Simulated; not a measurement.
**BPt2 (P6_3/mmc): convergence test of the k-point mesh, by script**

How fine a k-point mesh does BPt2 (P6_3/mmc) need? The task is a convergence test of the k-point mesh, for BPt2 (P6_3/mmc).

Program: the Python package of the program. Level of theory: DFT PBEsol+D3(BJ) with three-body term, plane waves, PAW. These are calculated values, not measurements.

## (1) Starting point

It takes space group P6_3/mmc (No. 194, hexagonal). Conventional cell: a = 2.928 Å, b = 2.928 Å, c = 10.357 Å, α = 90.00°, β = 90.00°, γ = 120.00°. B (site symmetry -6m2) is surrounded by 6 Pt at 2.19 Å. Pt (site symmetry 3m) is surrounded by 3 B at 2.19 Å.

Input file bpt2.xyz:

```xyz
6
Lattice="2.9283123 0.0 0.0 -1.46415615 2.53599284 0.0 0.0 0.0 10.35721584" Properties=species:S:1:pos:R:3 pbc="T T T"
B     1.46415617    0.84533094    7.76791188
B    -0.00000001    1.69066190    2.58930396
Pt    1.46415617    0.84533094    3.97504030
Pt   -0.00000001    1.69066190    6.38217554
Pt   -0.00000001    1.69066190    9.15364822
Pt    1.46415617    0.84533094    1.20356762
```

## (2) The script

Input file run_kconv.py:

```python
# -*- coding: utf-8 -*-
"""k-point test for BPt2."""

import warnings

import dft as az
import pandas as pd

CUTOFF_EV = 470
XC = "PBEsol"
VDW = "d3bjatm"
SMEARING = "fermi_dirac"
SIGMA = 0.05


def main():
    warnings.simplefilter("ignore", az.DeckWarning)

    system = az.Crystal.from_extxyz("bpt2.xyz")

    setup = (
        system.calculation()
        .basis(CUTOFF_EV)  # cutoff of the orbital basis
        .functional(XC, dispersion=VDW)
        .occupations(SMEARING, width=SIGMA)  # smearing steadies the SCF of a metal
        .pseudopotentials("paw")
    )

    rows = []
    for value in [(3, 3, 1), (4, 4, 1), (5, 5, 2), (7, 7, 2), (9, 9, 3), (11, 11, 3)]:
        report = setup.kpoints(*value).run(threads=1, backend="cpu").report
        rows.append((value, report["free_energy_ev"] / len(report["lattice"]["sites"]), report["n_iterations"], report["n_kpoints"]))

    table = pd.DataFrame(rows, columns=["mesh", "F/atom (eV)", "iterations", "k-points"])
    print(table.round(5).to_string(index=False))

    # differences from the last row
    for row in rows[:-1]:
        shift = 1000 * (row[1] - rows[-1][1])
        print(f"{row[0]}: {shift:+.2f} meV/atom" + ("  (within 5 meV)" if abs(shift) < 5 else ""))


if __name__ == "__main__":
    main()
```

## (3) The run

On the command line:

```sh
> python run_kconv.py
```

Output:

```text
       mesh  F/atom (eV)  iterations  k-points
  (3, 3, 1)  -8307.60127           6         3
  (4, 4, 1)  -8307.27212           6         4
  (5, 5, 2)  -8307.45736           6        10
  (7, 7, 2)  -8307.42831           6        16
  (9, 9, 3)  -8307.42370           6        24
(11, 11, 3)  -8307.42180           6        32
(3, 3, 1): -179.47 meV/atom
(4, 4, 1): +149.68 meV/atom
(5, 5, 2): -35.55 meV/atom
(7, 7, 2): -6.51 meV/atom
(9, 9, 3): -1.89 meV/atom  (within 5 meV)
```

It took 18 s on 1 thread of Arm Neoverse V1, shared host; peak memory 0.49 GiB.

## (4) Run by run

One row for each of the 6 runs:

```tsv
run	k mesh	energy from run 6 (meV/atom)	SCF cycles	CPU time (s)
1	[3, 3, 1]	-179.47	6	1.2
2	[4, 4, 1]	149.68	6	1.2
3	[5, 5, 2]	-35.55	6	2
4	[7, 7, 2]	-6.51	6	2.9
5	[9, 9, 3]	-1.89	6	4.1
6	[11, 11, 3]	0.00	6	5.1
```

Energies are free energies F = E - TS of the smeared occupations. 

## (5) What came out

| quantity | value |
| --- | --- |
| runs compared | 6 |
| last run but one, from the last | -1.89 meV/atom |
| within 5 meV/atom of the last run from | [9, 9, 3] |

What this shows: From 9×9×3 on it stays within 5 meV an atom of the value at 11×11×3; the first row (3×3×1) is off by 179.5 meV and the last but one by 1.89 meV. This holds for F at a smearing of 0.05 eV; a narrower one needs a denser mesh. It goes up and down, since the sum over k-points isn't variational. Caveats:
- Spin-orbit coupling, which matters for elements this heavy, is left out.
- This cell is a computed structure, which may not be the phase found in nature.
- Shifts are counted from the finest mesh, which is itself no proven limit.
